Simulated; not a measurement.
AlRh:

```
CELL_PARAMETERS angstrom
2.97732 0.00000 0.00000
0.00000 2.97732 0.00000
0.00000 0.00000 2.97732
ATOMIC_POSITIONS crystal
Rh 0.50000 0.50000 0.50000
Al 0.00000 0.00000 0.00000
```

The cell comes from a database or a generator and needn't be the stable form of this composition.

Below is the output of the program for this cell. Logs are shortened: lines on timing, memory, paths and dates and some standing lists are left out, and cuts for length are marked.

```text
Warning: output.stress: scf.convergence.dr2_threshold = 1e-7 eV (the SCF's general default) is looser than the 2e-10 eV advised for a printed stress (1e-10 eV for each atom of the cell: 2). What an SCF threshold leaves in a stress goes as its square root, and in the free energy as the threshold itself, and one threshold admits the most on a small cell: of the crystals measured, under no hybrid functional and no lock of the moments, on runs that ended without the residual-converged pass, on stresses that held no estimate of that error, the worst erred by over 100 MPa in a component at 1e-7 eV an atom and by under 5 at 1e-10. Set scf.convergence.dr2_threshold to 2e-10 eV or tighter. The threshold is an SCF's pass mark: one that does not reach it within its budget of iterations ends unconverged, or closes short of it on a stop that the run arms, and scf.convergence.dr2_threshold's page says what that costs each kind of run
Warning: output.stress: scf.exx.energy_threshold = 1e-6 eV is looser than the 2e-8 eV advised for a stress under a hybrid functional (1e-8 eV for each atom of the cell: 2). Every SCF of the exchange loop can meet its threshold on dr2 while the loop round them stops early: no threshold on dr2 bounds what that leaves in the stress. Set scf.exx.energy_threshold to 2e-8 eV or tighter. The threshold is the loop's pass mark: a loop that does not reach it within its budget of cycles ends unconverged, and scf.exx.energy_threshold's page has the law
scf.n_extra_bands = 6 over 10 filled bands (N_el = 20.0): the run solves 16 bands
GPUs: using 1 of 1 available (devices: 1).
Engine: dft, x86_64-unknown-linux-gnu
Pseudopotentials: kind: paw
Pseudopotential: Rh, paw, valence charge 17, recommended cutoff 420 eV (normal), Rh.paw
Pseudopotential: Al, paw, valence charge 3, recommended cutoff 420 eV (normal), Al.paw
Functional definition: HSE06
  parameter a = 0.25
  parameter omega = 0.11/bohr
  exchange = pbe_x - a*pbe_x_sr(omega) + a*exact_x_sr(omega)
  correlation = pbe_c
device memory: the entry about to start is reckoned to put 0.4 GiB on a device that reports 62.0 GiB free (of which the cap on the GPU budget leaves the run 18.0 GiB)
GPU FFT provider: cuFFT
GPU libraries: cuBLAS 13.8.2, cuFFT 12.4.0, cuSOLVER 12.3.4
Crystal: 2 atoms, lattice volume = 26.392 Å³
Basis set: ecut = 420 eV, 485 PW (Γ), exchange–correlation on 40×40×40 points (8 copies of the dense FFT grid, shifted against one another)
Bands: 16, of which v1, the nominal top of the filled ones, is band 10 counted from 1 (9 counted from 0)
Symmetry: 48 space group operations
Space group: Pm-3m (ITA 221), of the structure as read, at distance tolerance 3.0e-5 Å
k-points: 10 of 125
Non-local potential: Rh, projectors of the file, l = 0: 3, l = 1: 2, l = 2: 2, l = 3: 1
Non-local potential: Al, projectors of the file, l = 0: 2, l = 1: 2, l = 2: 1
PAW form: soft (Blöchl's): semilocal exchange-correlation on the pseudo side does not see the compensation charge
[... 57 lines left out ...]
hybrid SCF converged: 2 outer / 11 inner (+6 warm-up), last move |dexx| = 4.51e-7 eV, tail = 2.30e-8 eV
Stability not checked: this state was not tested for a lower state beside it, because the functional holds exact exchange (a hybrid, or Hartree-Fock), whose exchange loop this test does not read (fock_operator; see scf.lower_state_search)
Free energy (F): -6945.265496 eV
Frozen-core exchange: fock
Harris-Foulkes:  -6945.265496 eV  (|F-HF|=3.50e-10)
Internal energy: -6945.254950 eV  (E = F + TS)
E sigma→0 (E₀):  -6945.260223 eV
Entropy (-TS):   -0.010546 eV (-5.273 meV/atom)
Fermi energy:    17.132128 eV
--- Per-component energies (eV) ---
  E_band       = -186.031427
  E_kinetic    = 604.321373
  E_local      = -2173.050841  (includes V_loc(G=0)·N_el)
  E_nonlocal   = 363.437426
  E_hartree    = 824.956564
  E_xc         = -211.727786
  E_vxc        = -247.115259  (∫ρ·V_xc dr)
  E_exx        = -66.780022  (= α·E_x^exact, valence–valence)
  E_paw        = -4043.403546  (= ΣΔE_a)
  E_vpaw       = -249.978245  (= ΣTr[D̂ρ^β])
  E_aug_tail   = 0.000871  (compensation charges beyond the density's cutoff)
  E_ewald      = -2242.445331
  E_core_change = -0.563655  (= ΣΔE_core)
  E_smearing   = -0.010546  (= −TS)
  E_closure    = -0.000003  (closes the sum)
  Σ components = -6945.265496   (vs F -6945.265496, Δ=-9.09e-13)
--- Forces (eV/Å), atoms counted from 1 ---
  atom   1  Rh     0.00000000     0.00000000     0.00000000
  atom   2  Al     0.00000000     0.00000000     0.00000000
  max |Σ_I F_I| component: 1.74e-29 eV/Å
--- Stress (GPa, compression-positive) ---
       -2.233596       0.000000       0.000000
       -0.000000      -2.233596       0.000000
        0.000000       0.000000      -2.233596
  P = ⅓ Tr σ = -2.2336 GPa (-22.336 kbar)
--- Band table (eV; the first three rows and the last of 10) ---
  k-point 0: bands = ["-66.4868", "-32.9712", "-32.9712", "-32.9712", "4.8072", "11.1254", "11.1254", "14.4569", "14.4569", "14.4569", "22.6848", "22.6848", "22.6848", "27.4842", "27.4842", "32.1203"]
  k-point 1: bands = ["-66.4827", "-33.0335", "-32.9674", "-32.9674", "5.6381", "11.3291", "11.3647", "13.7979", "13.7979", "14.5304", "19.8665", "23.9973", "23.9973", "26.2262", "29.2621", "34.4068"]
  k-point 2: bands = ["-66.4760", "-33.1335", "-32.9613", "-32.9613", "7.8435", "10.4909", "11.7970", "12.9505", "12.9505", "14.6526", "17.7537", "24.4921", "26.7592", "26.7592", "30.2616", "30.6553"]
  k-point 9: bands = ["-66.4543", "-33.1102", "-33.1100", "-33.1100", "9.6855", "10.3223", "10.3223", "15.3294", "15.3294", "17.1320", "20.3162", "20.6828", "20.6828", "25.2439", "25.2439", "25.6945"]
```

**Question.** What input gives this log?

**Answer.** Band structure with HSE06, no spin polarisation. The files as run (others can give the same):

input
```
crystal:
  lattice:
    - [2.97732247, 0.0, 0.0]
    - [0.0, 2.97732247, 0.0]
    - [0.0, 0.0, 2.97732247]
  atoms:
    - { symbol: Rh, position: [0.5, 0.5, 0.5] }
    - { symbol: Al, position: [0.0, 0.0, 0.0] }
hamiltonian:
  xc: hse06
  pseudopotentials: { kind: paw }
kpoints:
  mp_grid: { grid: [5, 5, 5] }
  band_path:
    path:
      - [[0.0, 0.0, 0.0], [0.0, 0.5, 0.0], [0.5, 0.5, 0.0], [0.0, 0.0, 0.0], [0.5, 0.5, 0.5], [0.0, 0.5, 0.0]]
      - [[0.5, 0.5, 0.0], [0.5, 0.5, 0.5]]
    npoints: 4
scf:
  occupations: { method: fermi_dirac, width: 0.05 }
  n_extra_bands: 6
output:
  forces: true
  stress: true
  eigenvalues: true
  fatbands: false
```

Caveat: the k mesh is coarse (spacing up to 0.42 Å⁻¹), so the values aren't converged, least of all with exact exchange; the PAW data sets come from PBE, with cores solved anew for the run's functional, which leaves a small shift of forces and pressure; the thresholds are loose for stress.

The HSE06 band structure behind this (2 atoms in its input) needed 17 s of wall time on one NVIDIA H100 GPU, with 2 threads of AMD EPYC 7R13 (Zen 3). The host was shared, so the time is rough. The program was a development build.
